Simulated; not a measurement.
# FeI3: from a guess to a relaxed structure, part 3 of 4

The task: take a trial cell of FeI3 to zero force and stress.

DFT PBE, scalar-relativistic, plane waves, PAW. Earlier steps stand in the parts before.

## 4. Relaxation repeated from the relaxed cell

Input file input.yaml:

```yaml
crystal:
  lattice:
    - [0.0, 3.9302358082, 3.9302358082]
    - [3.9302358082, 0.0, 3.9302358082]
    - [3.9302358082, 3.9302358082, 0.0]
  atoms:
    - { symbol: Fe, position: [0.0, 0.0, 0.0], spin: 3.89 }
    - { symbol: I, position: [0.25, 0.25, 0.25] }
    - { symbol: I, position: [0.75, 0.75, 0.75] }
    - { symbol: I, position: [0.5, 0.5, 0.5] }
basis:
  ecutwfc: 420
kpoints:
  mp_grid: { grid: [10, 10, 10] }
hamiltonian:
  xc: pbe
scf:
  occupations: { method: gaussian, width: 0.1 }
output:
  forces: true
  stress: true
  eigenvalues: true
  populations: true
  write_density: true
  write_potential: true
  elf: true
  volumetric_format: npy
magnetization:
  spin_polarized: true
relax:
  adjacent_minimum: "off"
  f_tol: 0.01
  max_steps: 80
  cell: { stress_tol: 0.05 }
```

Command:

```
> dft run input.yaml --threads 1 --pin off --max-ram 2048MiB --backend cpu --events-out ev --progress --plain --runs-dir out
```

The program printed:

```text
Warning: RAYON_NUM_THREADS=1 ignored (pool sized by the plan → 1); use --threads N
Engine: dft, aarch64-unknown-linux-gnu
Pseudopotentials: kind: paw
Pseudopotential: Fe, paw, valence charge 16, recommended cutoff 420 eV (normal), Fe.paw
Pseudopotential: I, paw, valence charge 17, recommended cutoff 420 eV (normal), I.paw
Functional definition: PBE
  parameter kappa = 0.804
  parameter beta = 0.06672455060314922
  exchange = pbe_x(kappa = kappa, mu = beta*pi^2/3)
  correlation = pbe_c(beta = beta)
Crystal: 4 atoms, lattice volume = 121.419 Å³
Basis set: ecut = 420 eV, 2421 PW (Γ), exchange–correlation on 80×80×80 points (8 copies of the dense FFT grid, shifted against one another)
Bands: 43, of which v1, the nominal top of the filled ones, is band 34 counted from 1 (33 counted from 0)
Symmetry: 48 space group operations
Space group: Fm-3m (ITA 225), of the structure as read, at distance tolerance 5.0e-5 Å
Magnetic group: BNS 225.116 (UNI 1618), of the structure as read, at distance tolerance 5.0e-5 Å
k-points: 47 of 1000
Non-local potential: Fe, projectors of the file, l = 0: 3, l = 1: 2, l = 2: 3, l = 3: 1
Non-local potential: I, projectors of the file, l = 0: 2, l = 1: 2, l = 2: 2, l = 3: 2
PAW form: soft (Blöchl's): semilocal exchange-correlation on the pseudo side does not see the compensation charge
PAW one-centre angular grid: Fe, 590 points (default); XC on 64 Gauss nodes
PAW one-centre angular grid: I, 590 points (default); XC on 64 Gauss nodes
Initial density: superposition of atomic densities (chi_scale 0.1, normalization cell, long waves kept (reshape's long-wave potential 0.00 eV rms))
Starting moments: Σ|m| = 3.89 μB on 1 of 4 sites
Initial wavefunctions: pseudopotential atomic-orbital guess
Functional: x = pbe(κ = 0.804, μ = 0.2195149727645171), c = pbe(β = 0.06672455060314922)
SCF iter   1: F=—  HF=-27016.266380 eV  |F-HF|=—  |Δ(HF+E_count)|=         —  Δρ=7.84e-2 (↑3.52e-2 ↓7.84e-2)  dr2=1.99e1  dr2_m=6.12e-1  M=2.941 μB ∫|m|=3.175 μB  β_m=0.30  ethr=3.10e-3  ⟨swp⟩=9.2  Hψ=17756  notcnv=0  defer=48
Mixer restart at iter 1: flushing history
preconditioner: auto → Kerker (q_TF=auto, 2.471 Å⁻¹)  [metal: Δε(μ)=0.000 eV  Ē_g=8.698 eV  σ=0.100 eV  W_gap=0.00  n_scr=26 (ndim 8)  ℏωp=18.1 eV  f_vac=0.000  D(μ)=10.53/eV (n_scr^D=136)]
spin=Collinear: Kerker preconditioning applied to the charge; magnetization (m = ρ↑ − ρ↓) channel mixes plain (no charge-response kernel on spin).
SCF iter   2: F=—  HF=-27016.361558 eV  |F-HF|=—  |Δ(HF+E_count)|=   9.52e-2  Δρ=2.26e-2 (↑1.14e-2 ↓2.26e-2)  dr2=2.59e0  dr2_m=8.05e-2  M=3.302 μB ∫|m|=3.509 μB  β_m=0.35  ethr=3.10e-3  ⟨swp⟩=3.5  Hψ=9251  notcnv=0  defer=198
SCF iter   3: F=—  HF=-27016.129813 eV  |F-HF|=—  |Δ(HF+E_count)|=   2.32e-1  Δρ=1.13e-2 (↑8.15e-3 ↓1.13e-2)  dr2=6.95e-1  dr2_m=2.02e-2  M=3.358 μB ∫|m|=3.566 μB  β_m=0.52  ethr=3.10e-3  ⟨swp⟩=2.8  Hψ=5497  notcnv=0  defer=201
SCF iter   4: F=—  HF=-27015.961172 eV  |F-HF|=—  |Δ(HF+E_count)|=   1.69e-1  Δρ=9.37e-3 (↑3.00e-3 ↓9.37e-3)  dr2=1.15e-1  dr2_m=1.43e-2  M=3.429 μB ∫|m|=3.696 μB  β_m=0.76  ethr=1.04e-3  ⟨swp⟩=3.1  Hψ=6318  notcnv=0  defer=202
SCF iter   5: F=—  HF=-27016.043256 eV  |F-HF|=—  |Δ(HF+E_count)|=         —  Δρ=5.65e-3 (↑1.17e-3 ↓5.65e-3)  dr2=3.91e-2  dr2_m=1.18e-2  M=3.500 μB ∫|m|=3.786 μB  β_m=0.76  ethr=1.72e-4  ⟨swp⟩=2.1  Hψ=6048  notcnv=0  defer=273
Mixer restart at iter 5: flushing history
SCF iter   6: F=—  HF=-27016.049395 eV  |F-HF|=—  |Δ(HF+E_count)|=   6.14e-3  Δρ=2.56e-3 (↑2.56e-3 ↓2.21e-3)  dr2=1.36e-2  dr2_m=4.06e-4  M=3.441 μB ∫|m|=3.760 μB  β_m=0.67  ethr=5.84e-5  ⟨swp⟩=2.0  Hψ=7849  notcnv=0  defer=276
SCF iter   7: F=—  HF=-27016.046531 eV  |F-HF|=—  |Δ(HF+E_count)|=   2.86e-3  Δρ=1.73e-3 (↑4.34e-4 ↓1.73e-3)  dr2=7.46e-3  dr2_m=4.99e-4  M=3.476 μB ∫|m|=3.787 μB  β_m=0.62  ethr=2.03e-5  ⟨swp⟩=2.0  Hψ=8158  notcnv=0  defer=278
SCF iter   8: F=—  HF=-27016.046117 eV  |F-HF|=—  |Δ(HF+E_count)|=   4.14e-4  Δρ=3.64e-4 (↑1.90e-4 ↓3.64e-4)  dr2=2.69e-4  dr2_m=2.88e-5  M=3.449 μB ∫|m|=3.779 μB  β_m=0.81  ethr=1.11e-5  ⟨swp⟩=1.8  Hψ=4321  notcnv=0  defer=277
[... 10 lines left out ...]
SCF iter  18: F=-27016.046338 eV  HF=-27016.046338 eV  |F-HF|=2.92e-8  |Δ(HF+E_count)|=   5.33e-9  Δρ=3.96e-6 (↑4.57e-7 ↓3.96e-6)  dr2=3.09e-8  dr2_m=3.85e-9  M=3.398 μB ∫|m|=3.796 μB  ethr=2.07e-11  ⟨swp⟩=14.7  Hψ=28075  notcnv=0
SCF 1 converged in 18 iterations: F = -27016.046338 eV  dr2 = 3.09e-8
relax step   1: F+E_penalty+E_count = -27016.04633838 eV  Δ(F+E_penalty+E_count) = +0.000e0 eV  max|allowed force component| = 2.458e-18 eV/Å  Δτ_max = 0.0000 Å  P = -0.014 GPa  Ω = 121.419 Å³  (18 SCF iters, dr2 threshold 1.00e-7 eV, accepted)
Initial density: handed on by an earlier stage of this run
Starting moments: Σ|m| = 3.89 μB on 1 of 4 sites; this step starts from the density that it was given
Initial wavefunctions: pseudopotential atomic-orbital guess (no wavefunctions were taken with the density)
iter 1 solved again at ethr=1.31e-7 eV; its pass at ethr=3.10e-3 eV (dr2=8.77e-5 eV) is discarded
SCF iter   1: F=—  HF=-27016.046340 eV  |F-HF|=—  |Δ(HF+E_count)|=         —  Δρ=7.98e-7 (↑4.27e-7 ↓7.98e-7)  dr2=6.54e-10  dr2_m=1.86e-10  M=3.398 μB ∫|m|=3.796 μB  β_m=0.65  ethr=1.31e-7  ⟨swp⟩=3.3  Hψ=28438  notcnv=0
eigensolver tolerance schedule: the retry pair's looser diagonalisation over-reported the residual by 134047.43 of it (diagonalisation noise at an unbounded share of the residual, at the tolerance the schedule requests for it); recorded, not acted on — ethr = c·dr2/N_el stays at c = 1.0e-1
preconditioner: auto → Kerker (q_TF=auto, 2.013 Å⁻¹)  [metal: Δε(μ)=0.004 eV  Ē_g=8.784 eV  σ=0.100 eV  W_gap=0.02  n_scr=14 (ndim 8)  ℏωp=18.1 eV  f_vac=0.000  D(μ)=10.44/eV (n_scr^D=136)]
spin=Collinear: Kerker preconditioning applied to the charge; magnetization (m = ρ↑ − ρ↓) channel mixes plain (no charge-response kernel on spin).
SCF iter   2: F=—  HF=-27016.046338 eV  |F-HF|=—  |Δ(HF+E_count)|=   1.18e-6  Δρ=4.65e-7 (↑4.63e-7 ↓4.65e-7)  dr2=3.57e-10  dr2_m=1.11e-10  M=3.398 μB ∫|m|=3.796 μB  β_m=0.50  ethr=1.00e-12  ⟨swp⟩=4.0  Hψ=11453  notcnv=0
SCF iter   3: F=—  HF=-27016.046338 eV  |F-HF|=—  |Δ(HF+E_count)|=  1.46e-11  Δρ=4.03e-7 (↑2.37e-7 ↓4.03e-7)  dr2=8.05e-11  dr2_m=7.77e-11  M=3.398 μB ∫|m|=3.796 μB  β_m=0.75  ethr=1.00e-12  ⟨swp⟩=2.0  Hψ=4522  notcnv=0
SCF iter   4: F=—  HF=-27016.046338 eV  |F-HF|=—  |Δ(HF+E_count)|=  1.67e-10  Δρ=2.60e-7 (↑2.08e-7 ↓2.60e-7)  dr2=2.18e-11  dr2_m=4.31e-11  M=3.398 μB ∫|m|=3.796 μB  β_m=0.87  ethr=1.00e-12  ⟨swp⟩=1.5  Hψ=4144  notcnv=0
SCF iter   5: F=—  HF=-27016.046338 eV  |F-HF|=—  |Δ(HF+E_count)|=  1.16e-10  Δρ=1.78e-7 (↑1.15e-7 ↓1.78e-7)  dr2=9.76e-11  dr2_m=7.03e-12  M=3.398 μB ∫|m|=3.796 μB  β_m=0.94  ethr=1.00e-12  ⟨swp⟩=1.5  Hψ=4172  notcnv=0
SCF iter   6: F=—  HF=-27016.046338 eV  |F-HF|=—  |Δ(HF+E_count)|=  7.28e-12  Δρ=3.99e-8 (↑3.15e-8 ↓3.99e-8)  dr2=4.11e-12  dr2_m=4.19e-13  M=3.398 μB ∫|m|=3.796 μB  β_m=0.81  ethr=1.00e-12  ⟨swp⟩=1.8  Hψ=4231  notcnv=0
SCF iter   7: F=—  HF=-27016.046338 eV  |F-HF|=—  |Δ(HF+E_count)|=    0.00e0  Δρ=1.53e-8 (↑1.17e-8 ↓1.53e-8)  dr2=1.67e-12  dr2_m=1.93e-14  M=3.397 μB ∫|m|=3.796 μB  β_m=0.91  ethr=1.00e-12  ⟨swp⟩=1.0  Hψ=4043  notcnv=0
SCF iter   8: F=-27016.046338 eV  HF=-27016.046338 eV  |F-HF|=3.64e-12  |Δ(HF+E_count)|=  7.28e-12  Δρ=4.70e-8 (↑1.35e-8 ↓4.70e-8)  dr2=4.42e-12  dr2_m=7.36e-13  M=3.397 μB ∫|m|=3.796 μB  ethr=1.00e-12  ⟨swp⟩=5.7  Hψ=16328  notcnv=0
SCF 2 converged in 8 iterations: F = -27016.046338 eV  dr2 = 4.42e-12
relax step   2: F+E_penalty+E_count = -27016.04633841 eV  Δ(F+E_penalty+E_count) = -2.909e-8 eV  max|allowed force component| = 2.313e-18 eV/Å  Δτ_max = 0.0000 Å  P = -0.014 GPa  Ω = 121.419 Å³  stress off target by 1.45e-2 GPa  SCF on the basis re-selected at this cell (its energy is not comparable with the rows above)  (8 SCF iters)
basis re-selected at this cell: Δ(F+E_penalty+E_count) = -2.909e-8 eV, ΔP = -0.000 GPa vs the last step (what re-selecting the basis moved, of the pressure what is left beyond the Pulay correction that the steps carried, after the strain that the cell walked since its last selection, with what the two solves' SCF thresholds leave and, on support functions, any second-order correction that the steps lacked; it is no measure of the basis error at this ecutwfc). This SCF's stress stands 1.45e-2 GPa from its target on what of the cell is left free (relax.cell.stress_tol is 5.00e-2 GPa) and its largest allowed force component is 2.31e-18 eV/Å (relax.f_tol is 1.00e-2 eV/Å): within both
SCF converged after 8 iterations
Magnetization: 3.3975 μB (35.1987 up, 31.8013 down)
Absolute magnetization: 3.7973 μB (∫|ρ↑−ρ↓|, with the PAW one-centre terms)
Spin contamination: 0.4409 ħ² per cell (⟨S²⟩ above its minimum at these occupations)
Per-site moments (μB) at R_I (Å): [(3.5366734578154757, 1.4040196717653413), (-0.015273666190835648, 1.4040196717653417), (-0.015273666190835469, 1.4040196717653413), (-0.09264239134537108, 1.4040196717653417)]
Free energy (F): -27016.046338 eV
Harris-Foulkes:  -27016.046338 eV  (|F-HF|=3.64e-12)
Internal energy: -27015.994119 eV  (E = F + TS)
E sigma→0 (E₀):  -27016.020229 eV
Entropy (-TS):   -0.052220 eV (-13.055 meV/atom)
Fermi energy:    8.603990 eV
--- Per-component energies (eV) ---
  E_band       = -1398.791330
  E_kinetic    = 905.472305
  E_local      = -7981.635108  (includes V_loc(G=0)·N_el)
  E_nonlocal   = -42.195335
  E_hartree    = 3900.460920
  E_xc         = -495.930056
  E_vxc        = -529.223022  (∫ρ·V_xc dr)
  E_paw        = -15817.892943  (= ΣΔE_a)
  E_vpaw       = -1552.132946  (= ΣTr[D̂ρ^β])
  E_aug_tail   = 0.000895  (compensation charges beyond the density's cutoff)
  E_ewald      = -7484.274796
  E_smearing   = -0.052220  (= −TS)
  E_closure    = -0.000000  (closes the sum)
  Σ components = -27016.046338   (vs F -27016.046338, Δ=0.00e0)
--- Forces (eV/Å), atoms counted from 1 ---
  atom   1  Fe    -0.00000000     0.00000000     0.00000000
  atom   2  I      0.00000000     0.00000000    -0.00000000
  atom   3  I      0.00000000     0.00000000    -0.00000000
  atom   4  I      0.00000000    -0.00000000    -0.00000000
  max |Σ_I F_I| component: 4.63e-18 eV/Å
--- Stress (GPa, compression-positive) ---
       -0.014477      -0.000000      -0.000000
       -0.000000      -0.014477       0.000000
       -0.000000       0.000000      -0.014477
  P = ⅓ Tr σ = -0.0145 GPa (-0.145 kbar)
--- Band table (eV; the first three rows and the last of 94) ---
  k-point 0 ↑: bands = ["-80.7212", "-46.7915", "-46.7915", "-46.7915", "-36.4317", "-36.4317", "-36.4289", "-36.4289", "-36.4279", "-36.4279", "-36.4279", "-36.4273", "-36.4273", "-36.4273", "-36.1633", "-36.1633", "-36.1633", "-36.1624", "-36.1624", "-5.2269", "-3.3362", "-2.5097", "4.6575", "4.6575", "4.6575", "5.4925", "5.4925", "5.4925", "5.8032", "5.8032", "6.2977", "6.2977", "6.2977", "7.7385", "7.7385", "7.7385", "8.5870", "13.2024", "13.2024", "13.9423", "13.9423", "13.9423", "19.3658"]
  k-point 1 ↑: bands = ["-80.7212", "-46.7915", "-46.7915", "-46.7915", "-36.4316", "-36.4316", "-36.4289", "-36.4289", "-36.4279", "-36.4279", "-36.4279", "-36.4273", "-36.4273", "-36.4273", "-36.1633", "-36.1633", "-36.1633", "-36.1624", "-36.1624", "-5.1820", "-3.3645", "-2.5613", "4.5679", "4.6341", "4.6341", "5.4323", "5.4323", "5.6533", "5.8705", "5.8705", "6.2333", "6.2810", "6.2810", "7.4946", "7.7911", "7.7911", "9.1467", "13.2396", "13.2396", "13.5960", "14.0478", "14.0478", "19.1151"]
  k-point 2 ↑: bands = ["-80.7212", "-46.7915", "-46.7915", "-46.7915", "-36.4314", "-36.4314", "-36.4291", "-36.4291", "-36.4279", "-36.4279", "-36.4279", "-36.4273", "-36.4273", "-36.4273", "-36.1633", "-36.1632", "-36.1632", "-36.1624", "-36.1624", "-5.0511", "-3.4499", "-2.6999", "4.5004", "4.5689", "4.5689", "5.3697", "5.3697", "5.5686", "5.9581", "5.9581", "6.2122", "6.2122", "6.3190", "7.5766", "7.9704", "7.9704", "9.8707", "13.1163", "13.2182", "13.2182", "14.4474", "14.4474", "18.6334"]
  k-point 46 ↓: bands = ["-76.9492", "-43.0934", "-43.0934", "-43.0934", "-36.4314", "-36.4311", "-36.4298", "-36.4295", "-36.4282", "-36.4281", "-36.4280", "-36.4280", "-36.4279", "-36.4277", "-36.1768", "-36.1768", "-36.1761", "-36.1761", "-36.1760", "-3.9757", "-3.8483", "-3.8185", "3.3833", "4.4409", "5.2090", "5.2584", "7.3063", "7.5837", "7.6208", "8.0299", "8.3038", "8.5080", "8.6778", "9.2620", "9.3189", "9.3635", "10.9926", "13.7937", "13.8473", "13.8819", "15.8493", "16.2140", "16.8923"]
--- Relaxed structure (1 steps of the walk, 1 accepted, 1 SCFs on fresh bases) ---
  F+E_penalty+E_count = -27016.04633841 eV   max|allowed force component| = 2.313e-18 eV/Å   (the final SCF, on the basis selected at the relaxed cell)
  cell:  # Å, volume = 121.4188 Å³
    - [0.0, 3.9302358082, 3.9302358082]
    - [3.9302358082, 0.0, 3.9302358082]
    - [3.9302358082, 3.9302358082, 0.0]
  atoms:
    - { symbol: Fe, position: [0.0, 0.0, 0.0] }
    - { symbol: I, position: [0.25, 0.25, 0.25] }
    - { symbol: I, position: [0.75, 0.75, 0.75] }
    - { symbol: I, position: [0.5, 0.5, 0.5] }
--- Löwdin populations: 4 sites ---
  site symbol       q [e]    m [muB]
     0     Fe     15.2197     3.5505
     1      I     17.1806    -0.0110
     2      I     17.1806    -0.0110
     3      I     17.1014    -0.1213
  spilling = 0.004742 (of n_electrons = 67.000000)
```

Wall time 3.3 min (1 thread of Arm Neoverse N1, shared host); peak memory 0.7 GiB.

Relaxation path:

| step | energy from step 1 (eV/cell) | largest force component (eV/Å) | pressure (GPa) | volume (Å³) |
| --- | --- | --- | --- | --- |
| 1 | 0.0000 | 0.0000 | -0.01 | 121.42 |
| 2 | 0.0000 | 0.0000 | -0.01 | 121.42 |

Step 1 is the start. Step 2 repeats the geometry before it on a plane-wave basis chosen anew for that cell, so its energy need not be comparable with the rows above.

Lengths and angles in the start's conventional setting:

|  | before | after | change |
| --- | --- | --- | --- |
| a (Å) | 7.860 | 7.860 | 0.0 % |
| b (Å) | 7.860 | 7.860 | 0.0 % |
| c (Å) | 7.860 | 7.860 | 0.0 % |
| volume (Å³/atom) | 30.35 | 30.35 | 0.0 % |
| shortest distance (Å) | 3.404 | 3.404 | 0.0 % |
| space group (0.01 Å) | Fm-3m | Fm-3m | same |

Forces and stress were held to the start's 48 operations: a distortion of lower symmetry was not tested.

Site by site:

| atom | moment in the atom's sphere (μB) | Löwdin electrons |
| --- | --- | --- |
| Fe1 | 3.54 | 15.22 |
| I2 | -0.02 | 17.18 |
| I3 | -0.02 | 17.18 |
| I4 | -0.09 | 17.10 |

The Löwdin counts miss 0.32 of the 67 electrons, which the atomic orbitals do not span, so they are no charges.

Axes a, b and c in the maps are those of this run's conventional cell (a, b, c = 7.860, 7.860, 7.860 Å).

Density in a lattice plane of the grid's cell (edges 7.86 and 7.86 Å, at 0.000 of the third edge), which holds Fe and I.

Values in e/Å³, 12 rows by 12 columns:
```
 3.56  0.48  0.07  0.05  0.18  0.81  3.19  0.83  0.18  0.05  0.07  0.48
 0.11  0.07  0.06  0.06  0.08  0.18  0.28  0.18  0.08  0.06  0.06  0.07
 0.05  0.05  0.06  0.06  0.06  0.05  0.05  0.05  0.06  0.06  0.06  0.05
 0.28  0.18  0.08  0.06  0.06  0.07  0.11  0.07  0.06  0.06  0.08  0.18
 3.19  0.81  0.18  0.05  0.07  0.48  3.56  0.48  0.07  0.05  0.18  0.83
19.03  3.19  0.28  0.05  0.11  3.56 35.94  3.56  0.11  0.05  0.28  3.19
 3.19  0.83  0.18  0.05  0.07  0.48  3.56  0.48  0.07  0.05  0.18  0.81
 0.28  0.18  0.08  0.06  0.06  0.07  0.11  0.07  0.06  0.06  0.08  0.18
 0.05  0.05  0.06  0.06  0.06  0.05  0.05  0.05  0.06  0.06  0.06  0.05
 0.11  0.07  0.06  0.06  0.08  0.18  0.28  0.18  0.08  0.06  0.06  0.07
 3.56  0.48  0.07  0.05  0.18  0.83  3.19  0.81  0.18  0.05  0.07  0.48
35.94  3.56  0.11  0.05  0.28  3.19 19.03  3.19  0.28  0.05  0.11  3.56
```
Columns run along the first of these edges and rows up along the second, over one cell in 12 and 12 even steps from the bottom left corner. Atoms in the plane (fractional): Fe at (0.00, 0.00), Fe at (0.50, 0.50), I at (0.00, 0.50), I at (0.50, 0.00).

ELF in the same plane.

Ten even steps from ' ' (0.05) to '@' (0.89):
```
##**--..      ::**##**--::--**##**::      ..--**
--::            ==####******####==            ::
..              ..==**######**==..              
                    ::--==--..                  
                                                
==--::                                      ..--
####**==..              ..              ..==**##
****####==            ::--::            ==####**
::--**##**::      ..--**##**--..      ::**##**--
%%::++####--      ..++%%@@%%++..      --####++::
::--**##**::      ..--**##**--..      ::**##**--
****####==            ::--::            ==####**
####**==..              ..              ..==**##
==--..                                      ::--
                                                
                    ..--==--::                  
..              ..==**######**==..              
--::            ==####******####==            ::
##**--..      ::**##**--::--**##**::      ..--**
@@%%++..      --####++::%%::++####--      ..++%%
```
Columns run along the first of these edges and rows up along the second, over one cell in 24 and 20 even steps from the bottom left corner. Atoms in the plane (fractional): Fe at (0.00, 0.00), Fe at (0.50, 0.50), I at (0.00, 0.50), I at (0.50, 0.00).

Both are smooth fields of the valence electrons: close to the nuclei they are not physical.

Spin density (up less down) in a lattice plane of the grid's cell (edges 7.86 and 7.86 Å, at 0.000 of the third edge), which holds Fe and I.

Values in e/Å³, 12 rows by 12 columns:
```
 0.52  0.17  0.01  0.00  0.00 -0.01 -0.01 -0.01  0.00  0.00  0.01  0.17
 0.02  0.01  0.00  0.00  0.00  0.00 -0.01  0.00  0.00  0.00  0.00  0.01
 0.00  0.00  0.00  0.00  0.00  0.00  0.00  0.00  0.00  0.00  0.00  0.00
-0.01  0.00  0.00  0.00  0.00  0.01  0.02  0.01  0.00  0.00  0.00  0.00
-0.01 -0.01  0.00  0.00  0.01  0.17  0.52  0.17  0.01  0.00  0.00 -0.01
-0.01 -0.01 -0.01  0.00  0.02  0.52  8.43  0.52  0.02  0.00 -0.01 -0.01
-0.01 -0.01  0.00  0.00  0.01  0.17  0.52  0.17  0.01  0.00  0.00 -0.01
-0.01  0.00  0.00  0.00  0.00  0.01  0.02  0.01  0.00  0.00  0.00  0.00
 0.00  0.00  0.00  0.00  0.00  0.00  0.00  0.00  0.00  0.00  0.00  0.00
 0.02  0.01  0.00  0.00  0.00  0.00 -0.01  0.00  0.00  0.00  0.00  0.01
 0.52  0.17  0.01  0.00  0.00 -0.01 -0.01 -0.01  0.00  0.00  0.01  0.17
 8.43  0.52  0.02  0.00 -0.01 -0.01 -0.01 -0.01 -0.01  0.00  0.02  0.52
```
Columns run along the first of these edges and rows up along the second, over one cell in 12 and 12 even steps from the bottom left corner. Atoms in the plane (fractional): Fe at (0.00, 0.00), Fe at (0.50, 0.50), I at (0.00, 0.50), I at (0.50, 0.00).

Maxima of ELF outside the ion cores: 0.78 beside I, off the lines to its neighbours, 1.4 Å from I.

[end of part 3 of 4]
